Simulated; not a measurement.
# PtSe2 (P-3m1): one cell, many starting occupations, part 3 of 4

DFT+U has many self-consistent solutions. How far apart do the states of PtSe2 (P-3m1) lie when only the starting occupations change? Cell and atoms stay fixed.

DFT PBE+U (U = 5 eV, J = 0.9 eV on Pt d), plane waves, PAW, no spin–orbit coupling unless a run says so. The steps go on from the part before.

## (4) Random orbitals: single harmonics, first filling

The COD entry's cell or inner coordinates are ideal or old and differ from later refinements, so a difference from it is no clean test against experiment.

Input file input.yaml:

```yaml
crystal:
  lattice:
    - [3.72400029, 0.0, 0.0]
    - [-1.86200015, 3.22507886, 0.0]
    - [0.0, 0.0, 5.06199958]
  atoms:
    - { symbol: Pt, position: [0.0, 0.0, 0.0], spin: 4.0 }
    - { symbol: Se, position: [0.3333333333, 0.6666666667, 0.25] }
    - { symbol: Se, position: [0.6666666667, 0.3333333333, 0.75] }
basis:
  ecutwfc: 420
  ecutrho_ratio: 4
kpoints:
  mp_grid: { grid: [6, 6, 4] }
hamiltonian:
  xc: pbe
  hubbard:
    sites:
      - { site: 0, l: d, u: 5.0, j: 0.9, starting_ns: [{ spin: up, occupation_matrix: s0up }, { spin: down, occupation_matrix: s0down }] }
    occupation_matrices:
      s0up:
        matrix:
          - [0.97, 0.0, 0.0, 0.0, 0.0]
          - [0.0, 0.97, 0.0, 0.0, 0.0]
          - [0.0, 0.0, 0.97, 0.0, 0.0]
          - [0.0, 0.0, 0.0, 0.97, 0.0]
          - [0.0, 0.0, 0.0, 0.0, 0.97]
      s0down:
        matrix:
          - [0.97, 0.0, 0.0, 0.0, 0.0]
          - [0.0, 0.02, 0.0, 0.0, 0.0]
          - [0.0, 0.0, 0.02, 0.0, 0.0]
          - [0.0, 0.0, 0.0, 0.02, 0.0]
          - [0.0, 0.0, 0.0, 0.0, 0.02]
    ns_hold: { iters: 12 }
scf:
  occupations: { method: gaussian, width: 0.05 }
  lower_state_search: "off"
  max_iter: 150
output:
  forces: true
  stress: true
  eigenvalues: true
  populations: true
  hubbard: { sites: [{ site: 0, l: d }] }
  write_density: true
  write_potential: true
  elf: true
  volumetric_format: npy
magnetization:
  spin_polarized: true
```

The typed matrices put 0.97 on the chosen orbitals and 0.02 on the others, and are held for 12 cycles.

Run with:

```console
$ dft run input.yaml --threads 2 --pin off --max-ram 3072MiB --backend cpu --events-out ev --progress --plain --runs-dir out
```

The program printed, cut to the lines that bear on the results:

```text
Warning: RAYON_NUM_THREADS=2 ignored (pool sized by the plan → 2); use --threads N
Pt: projections on atomic orbitals take those of the free atom [Kr 4d10 4f14] 5s2 5p6 5d9 6s1, of charge +0.00 (hamiltonian.pseudopotentials.projection_atoms); the dataset's partial waves leave at most 9.1e-5 of an orbital's norm unspanned inside its sphere
Se: projections on atomic orbitals take those of the free atom [Ar] 3d10 4s2 4p4, of charge +0.00 (hamiltonian.pseudopotentials.projection_atoms); the dataset's partial waves leave at most 2.3e-6 of an orbital's norm unspanned inside its sphere
[...]
WARN: the starting moments were not kept: the SCF closed with an absolute magnetisation of 6.5e-6 μB, where they sum to 4 μB in size (1 site). That is at most 0.1 of that sum. Measured as dr2_m measures the in/out step, that magnetisation stands 8.2e-12 eV from none, at or under the [...]
  Pt0 d_5D: site group D3d (-3m)
  Pt0 d_5D up     Tr n = 4.4222  λ = 0.737 0.737 0.981 0.983 0.983  [2× xz 0.31 Eg(1.00) | z2 1.00 A1g(1.00) | 2× x2-y2 0.31 Eg(1.00)]
  Pt0 d_5D dn     Tr n = 4.4222  λ = 0.737 0.737 0.981 0.983 0.983  [2× xz 0.31 Eg(1.00) | z2 1.00 A1g(1.00) | 2× x2-y2 0.31 Eg(1.00)]
  specified occupation → Pt0 d_5D up: matrix, ‖Δ‖_F = 0.3295, Tr Δ = +0.4278, displaced = 0.2511, d_λ = 0.3295; orbital distance = 0.0000
  specified occupation → Pt0 d_5D dn: matrix, ‖Δ‖_F = 1.6985, Tr Δ = -3.3722, displaced = 1.6861, d_λ = 1.6973; orbital distance = 1.2247
  Tr n, λ and their labels are of the run-group-symmetrised matrices; stabiliser: 24 of 24 elements of G0×{1,Θ} (closed), max defect 2.8e-6 at τ = 2.9e-5
```

Run time: 8.3 s. Hardware: 2 threads of Arm Neoverse V2, shared host; peak memory 0.42 GiB.

Result: no gap, pressure 7.6 GPa, no moment over 0.05 μB in any sphere, largest force component 0.70 eV/Å, 12 symmetry operations imposed. The program reports that the typed filling wasn't kept.

How the shells are filled (orbitals counted by the eigenvalues of the occupation matrices):

| shell | channel | electrons | over 0.8 | 0.2 to 0.8 | under 0.2 |
| --- | --- | --- | --- | --- | --- |
| Pt 5d (atom 1) | up | 4.42 | 3 | 2 | 0 |
| Pt 5d (atom 1) | down | 4.42 | 3 | 2 | 0 |

Density in a lattice plane of the grid's cell (edges 3.72 and 5.06 Å, at 0.000 of the third edge), which holds Pt.

Ten even steps from '0' (0.02 e/Å³) to '9' (11.97 e/Å³):
```
885310000000001358
553100000000000135
221000000000000012
000000000000000000
000000000000000000
000000000000000000
000000000000000000
000000000000000000
000000000000000000
000000000000000000
000000000000000000
000000000000000000
000000000000000000
000000000000000000
000000000000000000
000000000000000000
221000000000000012
553100000000000135
885310000000001358
997410000000001479
```
Columns run along the first of these edges and rows up along the second, over one cell in 18 and 20 even steps from the bottom left corner. Atoms in the plane (fractional): Pt at (0.00, 0.00).

ELF in the same plane.

Values, 12 rows by 8 columns:
```
0.69 0.57 0.31 0.30 0.28 0.30 0.31 0.57
0.53 0.37 0.31 0.49 0.52 0.49 0.31 0.37
0.30 0.26 0.36 0.58 0.61 0.58 0.36 0.26
0.14 0.14 0.29 0.54 0.62 0.54 0.29 0.14
0.03 0.04 0.12 0.29 0.37 0.29 0.12 0.04
0.01 0.02 0.05 0.10 0.13 0.10 0.05 0.02
0.03 0.04 0.12 0.29 0.37 0.29 0.12 0.04
0.14 0.14 0.29 0.54 0.62 0.54 0.29 0.14
0.30 0.26 0.36 0.58 0.61 0.58 0.36 0.26
0.53 0.37 0.31 0.49 0.52 0.49 0.31 0.37
0.69 0.57 0.31 0.30 0.28 0.30 0.31 0.57
0.66 0.67 0.39 0.22 0.15 0.22 0.39 0.67
```
Columns run along the first of these edges and rows up along the second, over one cell in 8 and 12 even steps from the bottom left corner. Atoms in the plane (fractional): Pt at (0.00, 0.00).

Both are smooth fields of the valence electrons: close to the nuclei they are not physical.

Outside the cores ELF peaks at 0.88 beside Se, off the lines to its neighbours, 0.9 Å from Se; 0.80 on the Se–Pt line, 0.8 Å from Se.

ELF in the plane through atom 1 (Pt) and two of its nearest Se neighbours, 7.2 Å on a side, that atom in the middle and its first bond to the right.

Ten even steps from ' ' (0.04) to '@' (0.85):
```
**##%%%%%%%%++..  ..++########++::..::::------==--
##%%@@@@@@@@**....==%%@@@@@@@@%%**--::==++======--
##%%@@@@@@@@++....**@@@@**==**%%%%++::++######**==
++##%%@@@@##--  ::**@@%%--..--##%%++::++######**--
..::--==--::    ..++%%%%##****####==--++**####**--
      ....        ::++%%%%%%%%**==::::::----------
..==**##**++--....::----==++==--....--++**++==--::
++%%@@@@@@%%##++--::--==------::::==**%%%%@@%%##==
##@@@@**++##%%##==--**######**--==##%%**==**%%%%**
##@@##::..==%%%%==--**######**--==%%%%==..::##@@##
**%%%%**==**%%##==--**######**--==##%%##++**@@@@##
==##%%@@%%%%**==::::------==--::--++##%%@@@@@@%%++
::--==++**++--....--==++==----::....--++**##**==..
----------::::::==**%%%%%%%%++::        ....      
--**####**++--==####****##%%%%++..    ::--==--::..
--**######++::++%%##--..--%%@@**::  --##@@@@%%##++
==**######++::++%%%%**==**@@@@**....++@@@@@@@@%%##
--======++==::--**%%@@@@@@@@%%==....**@@@@@@@@%%##
--==------::::..::++########++..  ..++%%%%%%%%##**
```
Atoms in the plane (Å from the middle): Se (-2.5, 0.0), Pt (-2.8, -2.5), Se (-0.3, -2.5), Se (0.3, 2.5), Pt (0.0, 0.0), Se (2.5, 0.0), Pt (2.8, 2.5).

## (5) Random orbitals: fully mixed, first filling

Edit input.yaml of step 4 so:

```diff
@@ -29,7 +29,7 @@
         matrix:
-          - [0.97, 0.0, 0.0, 0.0, 0.0]
-          - [0.0, 0.02, 0.0, 0.0, 0.0]
-          - [0.0, 0.0, 0.02, 0.0, 0.0]
-          - [0.0, 0.0, 0.0, 0.02, 0.0]
-          - [0.0, 0.0, 0.0, 0.0, 0.02]
+          - [0.23934, 0.17821, 0.30616, 0.1508, 0.10967]
+          - [0.17821, 0.1648, 0.24876, 0.12252, 0.08911]
+          - [0.30616, 0.24876, 0.44735, 0.21049, 0.15308]
+          - [0.1508, 0.12252, 0.21049, 0.12367, 0.0754]
+          - [0.10967, 0.08911, 0.15308, 0.0754, 0.07484]
     ns_hold: { iters: 12 }
```

The typed matrices put 0.97 on the chosen orbitals and 0.02 on the others, and are held for 12 cycles.

Run with:

```console
$ dft run input.yaml --threads 2 --pin off --max-ram 3072MiB --backend cpu --events-out ev --progress --plain --runs-dir out
```

The program printed, cut to the lines that bear on the results:

```text
Warning: crystal.symmetry: narrowed to the stabiliser of the occupation matrices — unitary ops 12 → 2; lowered by the specified shell (site 0, l: d); largest admitted image defect 4.4e-16, smallest excluded 4.3e-1 — at a splitting's scale: the group the occupation matrices' own texture admits
Warning: RAYON_NUM_THREADS=2 ignored (pool sized by the plan → 2); use --threads N
Pt: projections on atomic orbitals take those of the free atom [Kr 4d10 4f14] 5s2 5p6 5d9 6s1, of charge +0.00 (hamiltonian.pseudopotentials.projection_atoms); the dataset's partial waves leave at most 9.1e-5 of an orbital's norm unspanned inside its sphere
[...]
WARN: the starting moments were not kept: the SCF closed with an absolute magnetisation of 1.7e-5 μB, where they sum to 4 μB in size (1 site). That is at most 0.1 of that sum. Measured as dr2_m measures the in/out step, that magnetisation stands 7.8e-11 eV from none, at or under the [...]
     2     Se     16.1135    -0.0000
  spilling = 0.003896 (of n_electrons = 50.000000)
--- Occupation matrices: 1 shell (run DFT+U table (all-electron-ortho-atomic); ε = 3.70e-4) ---
  Pt0 d_5D: site group D3d (-3m)
  Pt0 d_5D up     Tr n = 4.4222  λ = 0.737 0.737 0.981 0.983 0.983  [2× yz 0.31 Eg(1.00) | z2 1.00 A1g(1.00) | 2× x2-y2 0.31 Eg(1.00)]
  Pt0 d_5D dn     Tr n = 4.4222  λ = 0.737 0.737 0.981 0.983 0.983  [2× xz 0.31 Eg(1.00) | z2 1.00 A1g(1.00) | 2× xy 0.31 Eg(1.00)]
  specified occupation → Pt0 d_5D up: matrix, ‖Δ‖_F = 0.3295, Tr Δ = +0.4278, displaced = 0.2511, d_λ = 0.3295; orbital distance = 0.0000
  specified occupation → Pt0 d_5D dn: matrix, ‖Δ‖_F = 1.7969, Tr Δ = -3.3722, displaced = 1.8667, d_λ = 1.6973; orbital distance = 1.2144
  Tr n, λ and their labels are of the run-group-symmetrised matrices; stabiliser: 24 of 24 elements of G0×{1,Θ} (closed), max defect 9.3e-6 at τ = 7.9e-5
```

Run time: 24 s. Hardware: 2 threads of Arm Neoverse V2, shared host; peak memory 0.57 GiB.

It ends with no gap, pressure 7.6 GPa, no moment over 0.05 μB in any sphere, largest force component 0.70 eV/Å, 2 symmetry operations imposed. The program reports that the typed filling wasn't kept.

The shells' filling, with natural orbitals sorted by occupation:

| shell | channel | electrons | over 0.8 | 0.2 to 0.8 | under 0.2 |
| --- | --- | --- | --- | --- | --- |
| Pt 5d (atom 1) | up | 4.42 | 3 | 2 | 0 |
| Pt 5d (atom 1) | down | 4.42 | 3 | 2 | 0 |

Density in a lattice plane of the grid's cell (edges 3.72 and 5.06 Å, at 0.000 of the third edge), which holds Pt.

Ten even steps from ' ' (0.02 e/Å³) to '@' (11.97 e/Å³):
```
%%%%++--..                  ..--++%%
++++--..                      ..--++
::::..                          ..::
                                    
                                    
                                    
                                    
                                    
                                    
                                    
                                    
                                    
                                    
                                    
                                    
                                    
::::..                          ..::
++++--..                      ..--++
%%%%++--..                  ..--++%%
@@@@##==..                  ..==##@@
```
Columns run along the first of these edges and rows up along the second, over one cell in 18 and 20 even steps from the bottom left corner. Atoms in the plane (fractional): Pt at (0.00, 0.00).

ELF in the same plane.

Ten even steps from ' ' (0.01) to '@' (0.68):
```
@@@@@@%%**==------::------==**%%@@@@
@@@@%%**======================**%%@@
%%##**======++**######**++======**##
**++======++##%%%%%%%%%%##++======++
====----==**##%%%%@@%%%%##**==----==
::::::::--++##%%@@@@@@%%##++--::::::
........::==**##%%%%%%##**==::......
        ..::==++******++==::..      
          ....::------::....        
            ..............          
          ....::------::....        
        ..::==++******++==::..      
........::==**##%%%%%%##**==::......
::::::::--++##%%@@@@@@%%##++--::::::
====----==**##%%%%@@%%%%##**==----==
**++======++##%%%%%%%%%%##++======++
%%##**======++**######**++======**##
@@@@%%**======================**%%@@
@@@@@@%%**==------::------==**%%@@@@
@@@@@@@@**==--::::::::::--==**@@@@@@
```
Columns run along the first of these edges and rows up along the second, over one cell in 18 and 20 even steps from the bottom left corner. Atoms in the plane (fractional): Pt at (0.00, 0.00).

Both are smooth fields of the valence electrons: close to the nuclei they are not physical.

Maxima of ELF outside the ion cores: 0.88 beside Se, off the lines to its neighbours, 0.9 Å from Se; 0.80 on the Se–Pt line, 0.8 Å from Se.

ELF in the plane through atom 1 (Pt) and two of its nearest Se neighbours, 7.2 Å on a side, that atom in the middle and its first bond to the right.

Values, 10 rows by 13 columns:
```
0.54 0.73 0.76 0.46 0.06 0.45 0.69 0.62 0.28 0.21 0.30 0.34 0.30
0.63 0.82 0.85 0.52 0.20 0.80 0.57 0.54 0.74 0.28 0.66 0.67 0.37
0.15 0.35 0.30 0.09 0.14 0.70 0.65 0.59 0.64 0.28 0.60 0.64 0.35
0.17 0.56 0.59 0.34 0.15 0.29 0.40 0.42 0.18 0.30 0.54 0.44 0.23
0.66 0.78 0.53 0.77 0.38 0.53 0.65 0.53 0.38 0.71 0.42 0.72 0.59
0.59 0.72 0.42 0.71 0.38 0.53 0.65 0.53 0.38 0.77 0.53 0.78 0.66
0.23 0.44 0.54 0.30 0.18 0.42 0.40 0.29 0.15 0.34 0.59 0.56 0.17
0.35 0.64 0.60 0.28 0.64 0.59 0.65 0.70 0.14 0.09 0.30 0.35 0.15
0.37 0.67 0.66 0.28 0.74 0.54 0.57 0.80 0.20 0.52 0.85 0.82 0.63
0.30 0.34 0.30 0.21 0.28 0.62 0.69 0.45 0.06 0.46 0.76 0.73 0.54
```
Atoms in the plane (Å from the middle): Se (-2.5, 0.0), Pt (-2.8, -2.5), Se (-0.3, -2.5), Se (0.3, 2.5), Pt (0.0, 0.0), Se (2.5, 0.0), Pt (2.8, 2.5).

## (6) Random orbitals: drawn by pairs, first filling

Edit input.yaml of step 5 so:

```diff
@@ -29,8 +29,8 @@
         matrix:
-          - [0.23934, 0.17821, 0.30616, 0.1508, 0.10967]
-          - [0.17821, 0.1648, 0.24876, 0.12252, 0.08911]
-          - [0.30616, 0.24876, 0.44735, 0.21049, 0.15308]
-          - [0.1508, 0.12252, 0.21049, 0.12367, 0.0754]
-          - [0.10967, 0.08911, 0.15308, 0.0754, 0.07484]
-    ns_hold: { iters: 12 }
+          - [0.73413, 0.0, 0.0, 0.0, 0.41042]
+          - [0.0, 0.02, 0.0, 0.0, 0.0]
+          - [0.0, 0.0, 0.02, 0.0, 0.0]
+          - [0.0, 0.0, 0.0, 0.02, 0.0]
+          - [0.41042, 0.0, 0.0, 0.0, 0.25587]
+    ns_hold: { iters: 5 }
 scf:
@@ -45,6 +45,2 @@
   hubbard: { sites: [{ site: 0, l: d }] }
-  write_density: true
-  write_potential: true
-  elf: true
-  volumetric_format: npy
 magnetization:
```

The typed matrices put 0.97 on the chosen orbitals and 0.02 on the others, and are held for 5 cycles.

Run with:

```console
$ dft run input.yaml --threads 2 --pin off --max-ram 3072MiB --backend cpu --events-out ev --progress --plain --runs-dir out
```

The program printed, cut to the lines that bear on the results:

```text
Warning: crystal.symmetry: narrowed to the stabiliser of the occupation matrices — unitary ops 12 → 2; lowered by the specified shell (site 0, l: d); largest admitted image defect 4.4e-16, smallest excluded 3.6e-1 — at a splitting's scale: the group the occupation matrices' own texture admits
Warning: RAYON_NUM_THREADS=2 ignored (pool sized by the plan → 2); use --threads N
Pt: projections on atomic orbitals take those of the free atom [Kr 4d10 4f14] 5s2 5p6 5d9 6s1, of charge +0.00 (hamiltonian.pseudopotentials.projection_atoms); the dataset's partial waves leave at most 9.1e-5 of an orbital's norm unspanned inside its sphere
[...]
WARN: the starting moments were not kept: the SCF closed with an absolute magnetisation of 1.9e-5 μB, where they sum to 4 μB in size (1 site). That is at most 0.1 of that sum. Measured as dr2_m measures the in/out step, that magnetisation stands 7.7e-11 eV from none, at or under the [...]
     2     Se     16.1135    -0.0000
  spilling = 0.003896 (of n_electrons = 50.000000)
--- Occupation matrices: 1 shell (run DFT+U table (all-electron-ortho-atomic); ε = 6.63e-4) ---
  Pt0 d_5D: site group D3d (-3m)
  Pt0 d_5D up     Tr n = 4.4222  λ = 0.737 0.737 0.981 0.983 0.983  [2× yz 0.31 Eg(1.00) | z2 1.00 A1g(1.00) | 2× x2-y2 0.31 Eg(1.00)]
  Pt0 d_5D dn     Tr n = 4.4222  λ = 0.737 0.737 0.981 0.983 0.983  [2× xz 0.31 Eg(1.00) | z2 1.00 A1g(1.00) | 2× xy 0.31 Eg(1.00)]
  specified occupation → Pt0 d_5D up: matrix, ‖Δ‖_F = 0.3295, Tr Δ = +0.4278, displaced = 0.2511, d_λ = 0.3295; orbital distance = 0.0000
  specified occupation → Pt0 d_5D dn: matrix, ‖Δ‖_F = 1.7110, Tr Δ = -3.3722, displaced = 1.7042, d_λ = 1.6973; orbital distance = 1.1598
  Tr n, λ and their labels are of the run-group-symmetrised matrices; stabiliser: 24 of 24 elements of G0×{1,Θ} (closed), max defect 9.1e-6 at τ = 1.4e-4
```

Wall time 16 s (2 threads of Arm Neoverse V2, shared host); peak memory 0.57 GiB.

It ends with no gap, pressure 7.6 GPa, no moment over 0.05 μB in any sphere, largest force component 0.70 eV/Å, 2 symmetry operations imposed. The program reports that the typed filling wasn't kept.

How the shells are filled (orbitals counted by the eigenvalues of the occupation matrices):

| shell | channel | electrons | over 0.8 | 0.2 to 0.8 | under 0.2 |
| --- | --- | --- | --- | --- | --- |
| Pt 5d (atom 1) | up | 4.42 | 3 | 2 | 0 |
| Pt 5d (atom 1) | down | 4.42 | 3 | 2 | 0 |

(Continued in part 4 of 4.)
